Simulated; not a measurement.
# Cu: response to strain

Aim: deform Cu (zz strain of +2 %) and compute stress, forces and field gradients with LAPW, PAW and all-electron datasets made for the crystal.

Method: DFT PBEsol, scalar-relativistic.

## 1. The starting structure

Symmetry: Fm-3m, No. 225, cubic system. The conventional cell has a = 3.615 Å, b = 3.615 Å, c = 3.615 Å, α = 90.00°, β = 90.00°, γ = 90.00°. Around Cu (site symmetry m-3m) lie 12 Cu at 2.56 Å.

As a file:

```cif
data_structure
_symmetry_space_group_name_H-M 'P 1'
_symmetry_Int_Tables_number 1
_cell_length_a 2.5562
_cell_length_b 2.5562
_cell_length_c 2.5562
_cell_angle_alpha 60.000
_cell_angle_beta 60.000
_cell_angle_gamma 60.000
_cell_volume 11.81
loop_
_atom_site_label
_atom_site_type_symbol
_atom_site_fract_x
_atom_site_fract_y
_atom_site_fract_z
_atom_site_occupancy
Cu1 Cu 0.00000 0.00000 0.00000 1
```

## 2. After the deformation

Space group Fm-3m before, I4/mmm after.

## 3. All-electron LAPW

The input, input.yaml:

```yaml
crystal:
  lattice:
    - [0.0, 1.8075, 1.84365]
    - [1.8075, 0.0, 1.84365]
    - [1.8075, 1.8075, 0.0]
  atoms:
    - { symbol: Cu, position: [0.0, 0.0, 0.0] }
kpoints:
  mp_grid: { grid: [17, 17, 17] }
  band_path:
    path:
      - [0.0, 0.0, 0.0]
      - [0.0, 0.5, 0.5]
      - [0.25, 0.75, 0.5]
      - [0.0, 0.5, 0.0]
      - [0.0, 0.0, 0.0]
      - [0.5, 0.5, 0.0]
      - [0.3701460977, 0.6298539023, 0.0]
      - [-0.3701460977, 0.3701460977, 0.0]
      - [0.0, 0.0, 0.0]
    npoints: 5
scf:
  occupations: { method: fermi_dirac, width: 0.03 }
hamiltonian:
  xc: pbesol
  pseudopotentials: { kind: all_electron, lapw: { basis_error: 0.00025 } }
output:
  forces: true
  stress: true
  eigenvalues: true
```

Started as:

```sh
$ dft run input.yaml --threads 1 --pin off --max-ram 3072MiB --backend cpu --events-out ev --progress --plain --runs-dir out
```

Standard output, shortened:

```text
LAPW: plane waves up to 9.455 Å⁻¹, error target 2.5e-4 eV per atom; small_component_spin mean_spin; Cu in spheres of 1.278 Å, 19 of its electrons in bands, Dirac shells []
[...]
Pseudopotentials: kind: all_electron
Pseudopotential: Cu, LAPW, valence charge 19, Koelling and Harmon's equation, gaussian nucleus
Functional definition: PBEsol
[...]
Crystal: 1 atoms, lattice volume = 12.047 Å³
Basis set: ecut = 340.6177455675813 eV, 169 PW (Γ), exchange–correlation at level 2
Bands: 14, of which v1, the nominal top of the filled ones, is band 10 counted from 1 (9 counted from 0)
Symmetry: 16 space group operations
Space group: I4/mmm (ITA 139), of the structure as read, at distance tolerance 2.3e-5 Å
k-points: 405 of 4913
[...]
SCF iter   1: F=—  HF=-44998.850324 eV  |F-HF|=—  |Δ(HF+E_count)|=         —  Δρ=4.80e-2  dr2=1.33e-1  ethr=6.97e-4  ⟨swp⟩=2.6  Hψ=40430  notcnv=0
[...]
SCF iter   7: F=-44997.875226 eV  HF=-44997.875226 eV  |F-HF|=4.52e-8  |Δ(HF+E_count)|=   6.78e-8  Δρ=4.75e-6  dr2=1.56e-9  ethr=1.84e-10  ⟨swp⟩=3.0  Hψ=16637  notcnv=0
[...]
NSCF: frozen V_eff on 41 k-points
SCF converged after 7 iterations
Free energy (F): -44997.875226 eV
[...]
E sigma→0 (E₀):  -44997.874761 eV
Entropy (-TS):   -0.000931 eV (-0.931 meV/atom)
Fermi energy:    16.056642 eV
[...]
--- Forces (eV/Å), atoms counted from 1 ---
  atom   1  Cu    -0.00000000     0.00000000    -0.00000000
[...]
--- Stress (GPa, compression-positive) ---
       -8.774285       0.000000       0.000000
        0.000000      -8.774285       0.000000
        0.000000       0.000000     -10.091630
  P = ⅓ Tr σ = -9.2134 GPa (-92.134 kbar)
--- Band table (eV; the first three rows and the last of 405) ---
  k-point 0: bands = ["-96.2100", "-53.6818", "-53.6794", "-53.6794", "6.7153", "12.9899", "13.0853", "13.0853", "13.8197", "13.9174", "38.4322", "40.8261", "40.8836", "40.8836"]
[...]
```

Wall time 31 s (1 thread of Arm Neoverse V2, shared host); peak memory 0.59 GiB.

In short: pressure -9.21 GPa; no gap.

## 4. PAW with frozen cores

The input, input.yaml:

```yaml
crystal:
  lattice:
    - [0.0, 1.8075, 1.84365]
    - [1.8075, 0.0, 1.84365]
    - [1.8075, 1.8075, 0.0]
  atoms:
    - { symbol: Cu, position: [0.0, 0.0, 0.0] }
kpoints:
  mp_grid: { grid: [17, 17, 17] }
scf:
  occupations: { method: fermi_dirac, width: 0.03 }
hamiltonian:
  xc: pbesol
  pseudopotentials: { kind: paw }
output:
  forces: true
  stress: true
  eigenvalues: true
  efg: { contact_densities: true }
  write_density: true
  write_potential: true
  elf: true
  volumetric_format: npy
```

Started as:

```sh
$ dft run input.yaml --threads 1 --pin off --max-ram 3072MiB --backend cpu --events-out ev --progress --plain --runs-dir out
```

Standard output, shortened:

```text
[...]
Pseudopotentials: kind: paw
Pseudopotential: Cu, paw, valence charge 19, recommended cutoff 420 eV (normal)
[... 1 set-up line as earlier in the session ...]
[...]
Crystal: 1 atoms, lattice volume = 12.047 Å³
Basis set: ecut = 420 eV, 259 PW (Γ), exchange–correlation on 36×36×36 points (8 copies of the dense FFT grid, shifted against one another)
Bands: 14, of which v1, the nominal top of the filled ones, is band 10 counted from 1 (9 counted from 0)
[... 2 set-up lines as earlier in the session ...]
k-points: 405 of 4913
[...]
SCF iter   1: F=—  HF=-6588.756565 eV  |F-HF|=—  |Δ(HF+E_count)|=         —  Δρ=2.19e-2  dr2=3.06e-2  ethr=1.77e-3  ⟨swp⟩=5.3  Hψ=28883  notcnv=0
[...]
SCF iter   6: F=-6588.749592 eV  HF=-6588.749592 eV  |F-HF|=9.09e-13  |Δ(HF+E_count)|=   2.41e-9  Δρ=1.73e-7  dr2=7.71e-13  ethr=1.16e-11  ⟨swp⟩=5.7  Hψ=30282  notcnv=0
[...]
SCF converged after 6 iterations
Free energy (F): -6588.749592 eV
[...]
E sigma→0 (E₀):  -6588.749128 eV
Entropy (-TS):   -0.000928 eV (-0.928 meV/atom)
Fermi energy:    16.213399 eV
[...]
--- Forces (eV/Å), atoms counted from 1 ---
  atom   1  Cu    -0.00000000     0.00000000     0.00000000
[...]
--- Stress (GPa, compression-positive) ---
       -8.774615       0.000000       0.000000
        0.000000      -8.774615      -0.000000
        0.000000       0.000000     -10.094553
  P = ⅓ Tr σ = -9.2146 GPa (-92.146 kbar)
--- PAW observables at the nuclei: V_zz in 10²¹ V/m², potentials from the cell's mean, atoms counted from 1 ---
  atom   1  Cu V_zz =    +0.095606   η = 0.0000   by run symmetry: allowed
            electrostatic potential = -3760.998147 V   contact ρ = 147255.515352 e/Å³
--- Band table (eV; the first three rows and the last of 405) ---
  k-point 0: bands = ["-96.0567", "-53.5252", "-53.5228", "-53.5228", "6.8664", "13.1450", "13.2404", "13.2404", "13.9753", "14.0731", "38.5944", "40.8976", "40.9453", "40.9453"]
[...]
```

Wall time 5.3 s (1 thread of Arm Neoverse V2, shared host); peak memory 0.38 GiB.

Result: pressure -9.21 GPa; no gap; Vzz Cu 0.10 (η = 0.00) (10²¹ V/m²).

The fields are shown in the conventional cell of this run's space group, carried over from its grid by interpolation.

Density in a lattice plane of the grid's cell (edges 2.56 and 3.69 Å, at 0.000 of the third edge), which holds Cu.

Ten even steps from '0' (0.14 e/Å³) to '9' (69.94 e/Å³):
```
6521000000000125
3210000000000012
1000000000000000
0000000000000000
0000000000000000
0000000000000000
0000000000000000
0000000000000000
0000000000000000
0000000000000000
0000000000000000
0000000000000000
0000000000000000
0000000000000000
0000000000000000
0000000000000000
1000000000000000
3210000000000012
6521000000000125
9741000000000147
```
Columns run along the first of these edges and rows up along the second, over one cell in 16 and 20 even steps from the bottom left corner. Atoms in the plane (fractional): Cu at (0.00, 0.00).

ELF in the same plane.

Ten even steps from '0' (0.17) to '9' (0.93):
```
9752000000000257
5421000010000124
2110000010000011
0000000111000000
0000001111100000
0000011111110000
0000111111111000
0001111111111100
0000100000001000
0000000000000000
0000100000001000
0001111111111100
0000111111111000
0000011111110000
0000001111100000
0000000111000000
2110000010000011
5421000010000124
9752000000000257
9963000000000369
```
Columns run along the first of these edges and rows up along the second, over one cell in 16 and 20 even steps from the bottom left corner. Atoms in the plane (fractional): Cu at (0.00, 0.00).

Both are smooth fields of the valence electrons: close to the nuclei they are not physical.

## 5. Datasets made for this crystal

input.yaml, as its differences from that of step 4:

```diff
@@ -13,3 +13,3 @@
   xc: pbesol
-  pseudopotentials: { kind: paw }
+  pseudopotentials: { kind: all_electron, datasets: crystal }
 output:
@@ -19,5 +19 @@
   efg: { contact_densities: true }
-  write_density: true
-  write_potential: true
-  elf: true
-  volumetric_format: npy
```

Started as:

```sh
$ dft run input.yaml --threads 1 --pin off --max-ram 3072MiB --backend cpu --events-out ev --progress --plain --runs-dir out
```

Standard output, shortened:

```text
[...]
[... 1 set-up line as earlier in the session ...]
Pseudopotential: Cu, paw, valence charge 19, recommended cutoff 300 eV (normal), Koelling and Harmon's equation, gaussian nucleus
[... 1 set-up line as earlier in the session ...]
[...]
Crystal: 1 atoms, lattice volume = 12.047 Å³
Basis set: ecut = 300 eV, 145 PW (Γ), exchange–correlation on 30×30×30 points (8 copies of the dense FFT grid, shifted against one another)
Bands: 10, of which v1, the nominal top of the filled ones, is band 6 counted from 1 (5 counted from 0)
[... 2 set-up lines as earlier in the session ...]
k-points: 405 of 4913
[...]
SCF iter   1: F=—  HF=-44998.809322 eV  |F-HF|=—  |Δ(HF+E_count)|=         —  Δρ=1.96e-1  dr2=3.66e0  ethr=3.30e-2  ⟨swp⟩=2.0  Hψ=23243  notcnv=0
[...]
Fermi energy:    16.056803 eV
[...]
  The terms above E_closure are by the made datasets' own strengths, without shells solved beside the bands.
--- Forces (eV/Å), atoms counted from 1 ---
  atom   1  Cu    -0.00000000    -0.00000000    -0.00000000
[...]
--- Stress (GPa, compression-positive) ---
       -8.775087       0.000000       0.000000
        0.000000      -8.775087       0.000000
        0.000000       0.000000     -10.093200
  P = ⅓ Tr σ = -9.2145 GPa (-92.145 kbar)
  It holds what live shells' own plane waves past their cutoff add
--- PAW observables at the nuclei: V_zz in 10²¹ V/m², potentials from the cell's mean, atoms counted from 1 ---
  atom   1  Cu V_zz =    +0.094087   η = 0.0000   by run symmetry: allowed
            electrostatic potential = -3759.513005 V   contact ρ = 147325.903463 e/Å³
--- Band table (eV; the first three rows and the last of 405) ---
  k-point 0: bands = ["6.7153", "12.9902", "13.0856", "13.0856", "13.8198", "13.9175", "38.4322", "40.8261"]
[...]
```

It took 13 s on 1 thread of Arm Neoverse V2, shared host; peak memory 0.51 GiB.

This run gives: pressure -9.21 GPa; no gap; Vzz Cu 0.09 (η = 0.00) (10²¹ V/m²).

## 6. Stress and forces compared

Stress (GPa, compression positive):

```
          method     xx     yy      zz    yz    xz    xy
            LAPW  -8.77  -8.77  -10.09  0.00  0.00  0.00
             PAW  -8.77  -8.77  -10.09  0.00  0.00  0.00
crystal datasets  -8.78  -8.78  -10.09  0.00  0.00  0.00
```

| method | pressure (GPa) | Vzz Cu (10²¹ V/m²) | SCF cycles, all passes |
| --- | --- | --- | --- |
| LAPW | -9.21 | – | 7 |
| PAW | -9.21 | 0.10 | 6 |
| crystal datasets | -9.21 | 0.09 | 9 |

## 7. What came out

| quantity | value |
| --- | --- |
| pressure | LAPW -9.21, PAW -9.21, crystal datasets -9.21 GPa |
| largest shear or deviatoric stress (LAPW) | 0.88 GPa |

The largest part of the stress beyond the pressure is 0.88 GPa in size, in the zz component. No run of the undeformed cell stands beside it, so the pressure holds what the given cell had before the change. PAW: stress within 0.01 GPa of LAPW. Crystal datasets: stress within 0.01 GPa of LAPW.
